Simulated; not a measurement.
# SbRh3: a response run at many settings, part 2 of 4

Aim: for SbRh3, relax the cell, relax to small forces and stress and test how the response depends on the settings, sound and unsound.

DFT PBEsol, scalar-relativistic, plane waves, PAW.

## (4) Variant: starting moments, spin_polarized true

The input, input.yaml:

```yaml
crystal:
  lattice:
    - [3.9056716613, 0.0, 0.0]
    - [0.0, 3.9056716613, 0.0]
    - [0.0, 0.0, 3.9056716613]
  atoms:
    - { symbol: Sb, position: [0.0, 0.0, 0.0], spin: 0.2 }
    - { symbol: Rh, position: [0.5, 0.5, 0.0], spin: 0.2 }
    - { symbol: Rh, position: [0.5, 0.0, 0.5], spin: 0.2 }
    - { symbol: Rh, position: [0.0, 0.5, 0.5], spin: 0.2 }
basis:
  ecutwfc: 420
kpoints:
  mp_grid: { grid: [10, 10, 10] }
hamiltonian:
  xc: pbesol
scf:
  occupations: { method: gaussian, width: 0.1 }
output:
  forces: true
  eigenvalues: true
  stress: true
magnetization:
  spin_polarized: true
```

Launch:

```console
$ dft run input.yaml --threads 1 --pin off --max-ram 2560MiB --backend cpu --events-out ev --progress --plain --runs-dir out
```

Standard output, cut to the lines that bear on the results:

```text
Warning: RAYON_NUM_THREADS=1 ignored (pool sized by the plan → 1); use --threads N
[...]
Pseudopotentials: kind: paw
Pseudopotential: Sb, paw, valence charge 15, recommended cutoff 420 eV (normal), Sb.paw
Pseudopotential: Rh, paw, valence charge 17, recommended cutoff 420 eV (normal), Rh.paw
Functional definition: PBEsol
[...]
Crystal: 4 atoms, lattice volume = 59.578 Å³
Basis set: ecut = 420 eV, 1189 PW (Γ), exchange–correlation on 54×54×54 points (8 copies of the dense FFT grid, shifted against one another)
[...]
WARN: the starting moments were not kept: the SCF closed with an absolute magnetisation of 4.4e-7 μB, where they sum to 0.8 μB in size (4 sites). That is at most 0.1 of that sum. Measured as dr2_m measures the in/out step, that magnetisation stands 3.5e-14 eV from none, at or under the [...]
Free energy (F): -25425.387669 eV
[...]
E sigma→0 (E₀):  -25425.382480 eV
Entropy (-TS):   -0.010377 eV (-2.594 meV/atom)
Fermi energy:    20.787854 eV
[...]
--- Forces (eV/Å), atoms counted from 1 ---
  atom   1  Sb    -0.00000000    -0.00000000     0.00000000
  atom   2  Rh     0.00000000    -0.00000000    -0.00000000
  atom   3  Rh     0.00000000    -0.00000000     0.00000000
  atom   4  Rh     0.00000000     0.00000000     0.00000000
[...]
--- Stress (GPa, compression-positive) ---
        0.014037      -0.000000      -0.000000
       -0.000000       0.014037       0.000000
        0.000000       0.000000       0.014037
  P = ⅓ Tr σ = 0.0140 GPa (0.140 kbar)
--- Band table (eV; the first three rows and the last of 112) ---
[...]
```

It took 18 s on 1 thread of Intel Xeon Platinum 8259CL at 2.50GHz (Skylake/Cascade Lake), shared host; peak memory 0.55 GiB.

```
    run     ending  energy change  pressure (GPa)  gap (eV)  force (eV/Å)  cycles  time
 step 3  converged              0             0.0      0.00          0.00       -  38 s
variant  converged   0.0 meV/atom             0.0      0.00          0.00      10  18 s
```

With the changed spin polarisation the energy stays within 0.5 meV/atom: no moment survives, so both runs end on the same non-magnetic state.

## (5) Relaxing to 0.001 eV/Å, with the smearing for a metal

Response functions are second derivatives at a minimum, so forces and stress are first brought close to zero on the mesh and occupations that the response runs use.

The input, input.yaml:

```yaml
crystal:
  lattice:
    - [3.9056716613, 0.0, 0.0]
    - [0.0, 3.9056716613, 0.0]
    - [0.0, 0.0, 3.9056716613]
  atoms:
    - { symbol: Sb, position: [0.0, 0.0, 0.0] }
    - { symbol: Rh, position: [0.5, 0.5, 0.0] }
    - { symbol: Rh, position: [0.5, 0.0, 0.5] }
    - { symbol: Rh, position: [0.0, 0.5, 0.5] }
basis:
  ecutwfc: 420
kpoints:
  mp_grid: { grid: [10, 10, 10] }
hamiltonian:
  xc: pbesol
scf:
  occupations: { method: fermi_dirac, width: 0.15 }
output:
  forces: true
  stress: true
  eigenvalues: true
relax:
  adjacent_minimum: "off"
  f_tol: 0.001
  max_steps: 60
  cell: { stress_tol: 0.01 }
```

Launch:

```console
$ dft run input.yaml --threads 1 --pin off --max-ram 2560MiB --backend cpu --events-out ev --progress --plain --runs-dir out
```

Standard output:

```text
Warning: RAYON_NUM_THREADS=1 ignored (pool sized by the plan → 1); use --threads N
band count auto-derived: 41 (N_el = 66.0; filled up to band 33; 40 by the electrons, moments and atoms)
[... 7 set-up lines as earlier in the session ...]
Crystal: 4 atoms, lattice volume = 59.578 Å³
Basis set: ecut = 420 eV, 1189 PW (Γ), exchange–correlation on 54×54×54 points (8 copies of the dense FFT grid, shifted against one another)
Bands: 41, of which v1, the nominal top of the filled ones, is band 33 counted from 1 (32 counted from 0)
[... 2 set-up lines as earlier in the session ...]
k-points: 56 of 1000
[... 10 set-up lines as earlier in the session ...]
SCF iter   1: F=—  HF=-25425.493486 eV  |F-HF|=—  |Δ(HF+E_count)|=         —  Δρ=1.27e-2  dr2=8.15e-2  ethr=1.77e-3  ⟨swp⟩=6.1  Hψ=8686  notcnv=0
preconditioner: auto → Kerker (q_TF=auto, 2.775 Å⁻¹)  [metal: Δε(μ)=0.071 eV  Ē_g=14.468 eV  σ=0.150 eV  W_gap=0.12  n_scr=18 (ndim 8)  ℏωp=31.2 eV  f_vac=0.000  D(μ)=2.47/eV (n_scr^D=18)]
SCF iter   2: F=—  HF=-25425.478872 eV  |F-HF|=—  |Δ(HF+E_count)|=   1.46e-2  Δρ=5.74e-3  dr2=1.71e-2  ethr=1.23e-4  ⟨swp⟩=1.4  Hψ=2842  notcnv=0
SCF iter   3: F=—  HF=-25425.474896 eV  |F-HF|=—  |Δ(HF+E_count)|=   3.98e-3  Δρ=9.11e-4  dr2=3.55e-4  ethr=2.59e-5  ⟨swp⟩=2.0  Hψ=2937  notcnv=0
SCF iter   4: F=—  HF=-25425.474853 eV  |F-HF|=—  |Δ(HF+E_count)|=   4.26e-5  Δρ=1.43e-4  dr2=2.64e-5  ethr=5.38e-7  ⟨swp⟩=2.9  Hψ=4025  notcnv=0
SCF iter   5: F=—  HF=-25425.474839 eV  |F-HF|=—  |Δ(HF+E_count)|=   1.42e-5  Δρ=4.23e-5  dr2=1.15e-6  ethr=4.00e-8  ⟨swp⟩=2.4  Hψ=3523  notcnv=0
SCF iter   6: F=-25425.474839 eV  HF=-25425.474839 eV  |F-HF|=7.68e-8  |Δ(HF+E_count)|=   3.86e-7  Δρ=9.34e-6  dr2=9.39e-8  ethr=1.52e-10  ⟨swp⟩=6.7  Hψ=9250  notcnv=0
SCF 1 converged in 6 iterations: F = -25425.474839 eV  dr2 = 9.39e-8
relax step   1: F+E_penalty+E_count = -25425.47483868 eV  Δ(F+E_penalty+E_count) = +0.000e0 eV  max|allowed force component| = 3.392e-28 eV/Å  Δτ_max = 0.0000 Å  P = +0.349 GPa  Ω = 59.578 Å³  (6 SCF iters, dr2 threshold 1.00e-7 eV, accepted)
Crystal: 4 atoms, lattice volume = 59.787 Å³
[... 2 set-up lines as earlier in the session ...]
iter 1 solved again at ethr=1.36e-7 eV; its pass at ethr=3.10e-3 eV (dr2=8.97e-5 eV) is discarded
SCF iter   1: F=—  HF=-25425.474662 eV  |F-HF|=—  |Δ(HF+E_count)|=         —  Δρ=3.99e-4  dr2=9.26e-5  ethr=1.36e-7  ⟨swp⟩=2.0  Hψ=9535  notcnv=0
preconditioner: auto → Kerker (q_TF=auto, 2.774 Å⁻¹)  [metal: Δε(μ)=0.050 eV  Ē_g=14.443 eV  σ=0.150 eV  W_gap=0.08  n_scr=18 (ndim 8)  ℏωp=31.1 eV  f_vac=0.000  D(μ)=2.58/eV (n_scr^D=26)]
SCF iter   2: F=—  HF=-25425.474639 eV  |F-HF|=—  |Δ(HF+E_count)|=   2.28e-5  Δρ=1.98e-4  dr2=2.26e-5  ethr=1.36e-7  ⟨swp⟩=1.0  Hψ=2296  notcnv=0
SCF iter   3: F=—  HF=-25425.474635 eV  |F-HF|=—  |Δ(HF+E_count)|=   4.01e-6  Δρ=3.58e-5  dr2=5.47e-7  ethr=3.42e-8  ⟨swp⟩=2.0  Hψ=2872  notcnv=0
iter 4 did not close the SCF: its close was put off for the readings that it lacked (scf_convergence_deferred on its scf_iter line)
SCF iter   4: F=-25425.474635 eV  HF=-25425.474635 eV  |F-HF|=1.10e-8  |Δ(HF+E_count)|=   7.34e-8  Δρ=4.75e-6  dr2=1.90e-8  ethr=8.29e-10  ⟨swp⟩=2.2  Hψ=3269  notcnv=0
iter 5 did not close the SCF: its close was put off for the readings that it lacked (scf_convergence_deferred on its scf_iter line)
SCF iter   5: F=-25425.474635 eV  HF=-25425.474635 eV  |F-HF|=1.56e-9  |Δ(HF+E_count)|=   1.64e-9  Δρ=1.47e-6  dr2=1.99e-9  ethr=2.88e-11  ⟨swp⟩=2.1  Hψ=3494  notcnv=0
SCF iter   6: F=-25425.474635 eV  HF=-25425.474635 eV  |F-HF|=4.73e-11  |Δ(HF+E_count)|=  4.91e-10  Δρ=4.61e-7  dr2=9.58e-11  ethr=3.01e-12  ⟨swp⟩=1.0  Hψ=5655  notcnv=0
SCF 2 converged in 6 iterations: F = -25425.474635 eV  dr2 = 9.58e-11
relax step   2: F+E_penalty+E_count = -25425.47463517 eV  Δ(F+E_penalty+E_count) = +2.035e-4 eV  max|allowed force component| = 5.022e-29 eV/Å  Δτ_max = 0.0000 Å  P = -0.466 GPa  Ω = 59.787 Å³  energy of the carried Pulay correction = -1.256e-4 eV  (6 SCF iters, dr2 threshold 3.04e-7 eV, rejected (line search))
Crystal: 4 atoms, lattice volume = 59.668 Å³
iter 1 solved again at ethr=4.65e-8 eV; its pass at ethr=3.10e-3 eV (dr2=3.07e-5 eV) is discarded
SCF iter   1: F=—  HF=-25425.474896 eV  |F-HF|=—  |Δ(HF+E_count)|=         —  Δρ=2.27e-4  dr2=3.04e-5  ethr=4.65e-8  ⟨swp⟩=2.0  Hψ=9520  notcnv=0
preconditioner: auto → Kerker (q_TF=auto, 2.775 Å⁻¹)  [metal: Δε(μ)=0.053 eV  Ē_g=14.460 eV  σ=0.150 eV  W_gap=0.09  n_scr=18 (ndim 8)  ℏωp=31.2 eV  f_vac=0.000  D(μ)=2.57/eV (n_scr^D=26)]
SCF iter   2: F=—  HF=-25425.474890 eV  |F-HF|=—  |Δ(HF+E_count)|=   6.10e-6  Δρ=1.12e-4  dr2=7.46e-6  ethr=4.60e-8  ⟨swp⟩=1.0  Hψ=2296  notcnv=0
SCF iter   3: F=—  HF=-25425.474881 eV  |F-HF|=—  |Δ(HF+E_count)|=   9.11e-6  Δρ=2.03e-5  dr2=1.93e-7  ethr=1.13e-8  ⟨swp⟩=2.0  Hψ=2871  notcnv=0
SCF iter   4: F=—  HF=-25425.474882 eV  |F-HF|=—  |Δ(HF+E_count)|=   8.40e-7  Δρ=2.86e-6  dr2=8.02e-9  ethr=2.93e-10  ⟨swp⟩=2.2  Hψ=3256  notcnv=0
SCF iter   5: F=—  HF=-25425.474882 eV  |F-HF|=—  |Δ(HF+E_count)|=   1.10e-9  Δρ=9.14e-7  dr2=8.41e-10  ethr=1.21e-11  ⟨swp⟩=2.1  Hψ=3521  notcnv=0
SCF iter   6: F=—  HF=-25425.474882 eV  |F-HF|=—  |Δ(HF+E_count)|=  2.15e-10  Δρ=2.73e-7  dr2=3.44e-11  ethr=1.27e-12  ⟨swp⟩=2.0  Hψ=3172  notcnv=0
SCF iter   7: F=—  HF=-25425.474882 eV  |F-HF|=—  |Δ(HF+E_count)|=  1.09e-11  Δρ=6.43e-8  dr2=2.51e-12  ethr=1.00e-12  ⟨swp⟩=1.0  Hψ=2296  notcnv=0
SCF iter   8: F=-25425.474882 eV  HF=-25425.474882 eV  |F-HF|=3.64e-12  |Δ(HF+E_count)|=    0.00e0  Δρ=1.76e-8  dr2=1.67e-13  ethr=1.00e-12  ⟨swp⟩=5.0  Hψ=7948  notcnv=0
SCF 3 converged in 8 iterations: F = -25425.474882 eV  dr2 = 1.67e-13
relax step   3: F+E_penalty+E_count = -25425.47488189 eV  Δ(F+E_penalty+E_count) = -4.322e-5 eV  max|allowed force component| = 5.185e-29 eV/Å  Δτ_max = 0.0000 Å  P = -0.001 GPa  Ω = 59.668 Å³  energy of the carried Pulay correction = -5.376e-5 eV  (8 SCF iters, accepted)
[... 1 set-up line as earlier in the session ...]
iter 1 solved again at ethr=5.13e-8 eV; its pass at ethr=3.10e-3 eV (dr2=3.39e-5 eV) is discarded
SCF iter   1: F=—  HF=-25425.474930 eV  |F-HF|=—  |Δ(HF+E_count)|=         —  Δρ=2.40e-6  dr2=8.50e-10  ethr=5.13e-8  ⟨swp⟩=4.2  Hψ=14828  notcnv=0
eigensolver tolerance schedule: the retry pair's looser diagonalisation over-reported the residual by 39848.98 of it (diagonalisation noise at 1.94 of the residual, at the tolerance the schedule requests for it); recorded, not acted on — ethr = c·dr2/N_el stays at c = 1.0e-1
preconditioner: auto → Kerker (q_TF=auto, 2.775 Å⁻¹)  [metal: Δε(μ)=0.052 eV  Ē_g=14.460 eV  σ=0.150 eV  W_gap=0.09  n_scr=18 (ndim 8)  ℏωp=31.2 eV  f_vac=0.000  D(μ)=2.57/eV (n_scr^D=26)]
SCF iter   2: F=—  HF=-25425.474922 eV  |F-HF|=—  |Δ(HF+E_count)|=   8.00e-6  Δρ=1.10e-6  dr2=1.30e-10  ethr=1.29e-12  ⟨swp⟩=3.4  Hψ=5813  notcnv=0
SCF iter   3: F=—  HF=-25425.474922 eV  |F-HF|=—  |Δ(HF+E_count)|=  5.09e-11  Δρ=6.32e-7  dr2=4.33e-11  ethr=1.00e-12  ⟨swp⟩=1.0  Hψ=2296  notcnv=0
iter 4 did not close the SCF: its close was put off for the readings that it lacked (scf_convergence_deferred on its scf_iter line)
SCF iter   4: F=-25425.474922 eV  HF=-25425.474922 eV  |F-HF|=0.00e0  |Δ(HF+E_count)|=  2.91e-11  Δρ=3.66e-8  dr2=2.99e-13  ethr=1.00e-12  ⟨swp⟩=1.0  Hψ=2296  notcnv=0
iter 5 did not close the SCF: its close was put off for the readings that it lacked (scf_convergence_deferred on its scf_iter line)
SCF iter   5: F=-25425.474922 eV  HF=-25425.474922 eV  |F-HF|=3.64e-12  |Δ(HF+E_count)|=    0.00e0  Δρ=7.44e-9  dr2=3.02e-14  ethr=1.00e-12  ⟨swp⟩=1.0  Hψ=2296  notcnv=0
iter 6 did not close the SCF: its close was put off for the readings that it lacked (scf_convergence_deferred on its scf_iter line)
SCF iter   6: F=-25425.474922 eV  HF=-25425.474922 eV  |F-HF|=0.00e0  |Δ(HF+E_count)|=    0.00e0  Δρ=1.88e-9  dr2=1.61e-15  ethr=1.00e-12  ⟨swp⟩=1.0  Hψ=2296  notcnv=0
iter 7 did not close the SCF: its close was put off for the readings that it lacked (scf_convergence_deferred on its scf_iter line)
SCF iter   7: F=-25425.474922 eV  HF=-25425.474922 eV  |F-HF|=7.28e-12  |Δ(HF+E_count)|=    0.00e0  Δρ=1.13e-9  dr2=6.34e-16  ethr=1.00e-12  ⟨swp⟩=1.0  Hψ=2296  notcnv=0
SCF iter   8: F=-25425.474922 eV  HF=-25425.474922 eV  |F-HF|=7.28e-12  |Δ(HF+E_count)|=    0.00e0  Δρ=5.73e-10  dr2=6.85e-17  ethr=1.00e-12  ⟨swp⟩=2.0  Hψ=5617  notcnv=0
SCF 4 converged in 8 iterations: F = -25425.474922 eV  dr2 = 6.85e-17
relax step   4: F+E_penalty+E_count = -25425.47492197 eV  Δ(F+E_penalty+E_count) = -4.007e-5 eV  max|allowed force component| = 5.279e-29 eV/Å  Δτ_max = 0.0000 Å  P = -0.001 GPa  Ω = 59.668 Å³  stress off target by 1.10e-3 GPa  SCF on the basis re-selected at this cell (its energy is not comparable with the rows above)  (8 SCF iters)
basis re-selected at this cell: Δ(F+E_penalty+E_count) = -4.007e-5 eV, ΔP = +0.000 GPa vs the last step (what re-selecting the basis moved, of the pressure what is left beyond the Pulay correction that the steps carried, after the strain that the cell walked since its last selection, with what the two solves' SCF thresholds leave and, on support functions, any second-order correction that the steps lacked; it is no measure of the basis error at this ecutwfc). This SCF's stress stands 1.10e-3 GPa from its target on what of the cell is left free (relax.cell.stress_tol is 1.00e-2 GPa) and its largest allowed force component is 5.28e-29 eV/Å (relax.f_tol is 1.00e-3 eV/Å): within both
SCF converged after 8 iterations
Free energy (F): -25425.474922 eV
Harris-Foulkes:  -25425.474922 eV  (|F-HF|=7.28e-12)
Internal energy: -25425.269799 eV  (E = F + TS)
E sigma→0 (E₀):  -25425.372361 eV
Entropy (-TS):   -0.205123 eV (-51.281 meV/atom)
Fermi energy:    20.816658 eV
--- Per-component energies (eV) ---
  E_band       = -325.595428
  E_kinetic    = 1937.940373
  E_local      = -5977.252907  (includes V_loc(G=0)·N_el)
  E_nonlocal   = 1441.696044
  E_hartree    = 2263.349127
  E_xc         = -802.117887
  E_vxc        = -934.372974  (∫ρ·V_xc dr)
  E_paw        = -15078.107680  (= ΣΔE_a)
  E_vpaw       = -1320.306828  (= ΣTr[D̂ρ^β])
  E_aug_tail   = 0.002611  (compensation charges beyond the density's cutoff)
  E_ewald      = -9211.939936
  E_core_change = 1.160456  (= ΣΔE_core)
  E_smearing   = -0.205123  (= −TS)
  E_closure    = 0.000000  (closes the sum)
  Σ components = -25425.474922   (vs F -25425.474922, Δ=0.00e0)
--- Forces (eV/Å), atoms counted from 1 ---
  atom   1  Sb     0.00000000    -0.00000000     0.00000000
  atom   2  Rh     0.00000000    -0.00000000    -0.00000000
  atom   3  Rh     0.00000000    -0.00000000     0.00000000
  atom   4  Rh     0.00000000     0.00000000     0.00000000
  max |Σ_I F_I| component: 7.49e-29 eV/Å
--- Stress (GPa, compression-positive) ---
       -0.001096       0.000000       0.000000
        0.000000      -0.001096       0.000000
        0.000000       0.000000      -0.001096
  P = ⅓ Tr σ = -0.0011 GPa (-0.011 kbar)
--- Band table (eV; the first three rows and the last of 56) ---
  k-point 0: bands = ["-57.4065", "-57.3251", "-57.3251", "-25.5036", "-25.5036", "-25.5036", "-25.2928", "-25.2928", "-25.2928", "-25.1065", "-25.1065", "-25.1065", "-8.4014", "-8.4014", "-8.3946", "-8.3946", "-8.3946", "8.4703", "15.0277", "16.0461", "16.0461", "16.1971", "16.1971", "16.1971", "19.1687", "19.1687", "19.1687", "19.2703", "19.2703", "19.2703", "20.6148", "20.6148", "21.3510", "21.8424", "21.8424", "21.8424", "24.0623", "29.1591", "29.1591", "29.4062", "29.4062"]
  k-point 1: bands = ["-57.4047", "-57.3269", "-57.3251", "-25.4982", "-25.4982", "-25.4952", "-25.2945", "-25.2945", "-25.2935", "-25.1163", "-25.1105", "-25.1105", "-8.4007", "-8.3996", "-8.3946", "-8.3938", "-8.3938", "8.5658", "15.1054", "15.8968", "16.1429", "16.1974", "16.1974", "16.2298", "18.5844", "18.5844", "18.9601", "19.1106", "19.9172", "19.9172", "20.5721", "20.6114", "21.2507", "21.8115", "21.8115", "21.8427", "24.4109", "28.4018", "29.1060", "29.4648", "29.4648"]
  k-point 2: bands = ["-57.3996", "-57.3319", "-57.3251", "-25.4832", "-25.4832", "-25.4711", "-25.2997", "-25.2997", "-25.2951", "-25.1444", "-25.1210", "-25.1210", "-8.3988", "-8.3948", "-8.3943", "-8.3915", "-8.3915", "8.8404", "15.1878", "15.5395", "16.1760", "16.1760", "16.3215", "16.4218", "18.1765", "18.1765", "18.5183", "18.9533", "20.2579", "20.2579", "20.3547", "20.5799", "20.9808", "21.8435", "22.0512", "22.0512", "24.8039", "28.0950", "28.9481", "29.3023", "29.3023"]
  k-point 55: bands = ["-57.3519", "-57.3519", "-57.3519", "-25.5846", "-25.4974", "-25.4974", "-25.4974", "-25.1598", "-25.1598", "-25.1598", "-25.0951", "-25.0951", "-8.3994", "-8.3994", "-8.3994", "-8.3746", "-8.3746", "10.1158", "15.9545", "15.9545", "15.9545", "17.0243", "17.0243", "17.0243", "17.9553", "17.9553", "17.9553", "19.2632", "19.2632", "19.2632", "19.6965", "19.6965", "21.4299", "21.4299", "21.4299", "21.4326", "21.4566", "26.6674", "26.6674", "26.6674", "33.4565"]
--- Relaxed structure (3 steps of the walk, 2 accepted, 1 SCFs on fresh bases) ---
  F+E_penalty+E_count = -25425.47492197 eV   max|allowed force component| = 5.279e-29 eV/Å   (the final SCF, on the basis selected at the relaxed cell)
  cell:  # Å, volume = 59.6676 Å³
    - [3.907624638540799, 0.0, 0.0]
    - [0.0, 3.907624638540799, 0.0]
    - [0.0, 0.0, 3.907624638540799]
  atoms:
    - { symbol: Sb, position: [1.1982875991173476e-46, -9.343373092532926e-48, -2.0555420803572434e-47] }
    - { symbol: Rh, position: [0.5, 0.5, -2.0555420803572434e-47] }
    - { symbol: Rh, position: [0.5, -4.671686546266462e-47, 0.5] }
    - { symbol: Rh, position: [8.992996601562938e-47, 0.5, 0.5] }
```

Run time: 30 s. Hardware: 1 thread of Intel Xeon Platinum 8259CL at 2.50GHz (Skylake/Cascade Lake), shared host; peak memory 0.47 GiB.

Relaxation path:

```csv
step,E - E(step 1) (eV/cell),largest force component (eV/Å),pressure (GPa),volume (Å³)
1,0.0000,0.0000,0.35,59.58
2,0.0002,0.0000,-0.47,59.79
3,0.0000,0.0000,0.00,59.67
4,-0.0001,0.0000,0.00,59.67
```

Step 1 is the start. Step 4 repeats the geometry before it on a plane-wave basis chosen anew for that cell, so its energy need not be comparable with the rows above. Step 2 was tried and not accepted.

|  | before | after | change |
| --- | --- | --- | --- |
| a (Å) | 3.906 | 3.908 | +0.1 % |
| b (Å) | 3.906 | 3.908 | +0.1 % |
| c (Å) | 3.906 | 3.908 | +0.1 % |
| volume (Å³/atom) | 14.89 | 14.92 | +0.2 % |
| shortest distance (Å) | 2.762 | 2.763 | +0.1 % |
| space group (0.01 Å) | Pm-3m | Pm-3m | same |

Forces and stress were held to the start's 48 operations: a distortion of lower symmetry was not tested.

(Part 2 of 4 ends here.)
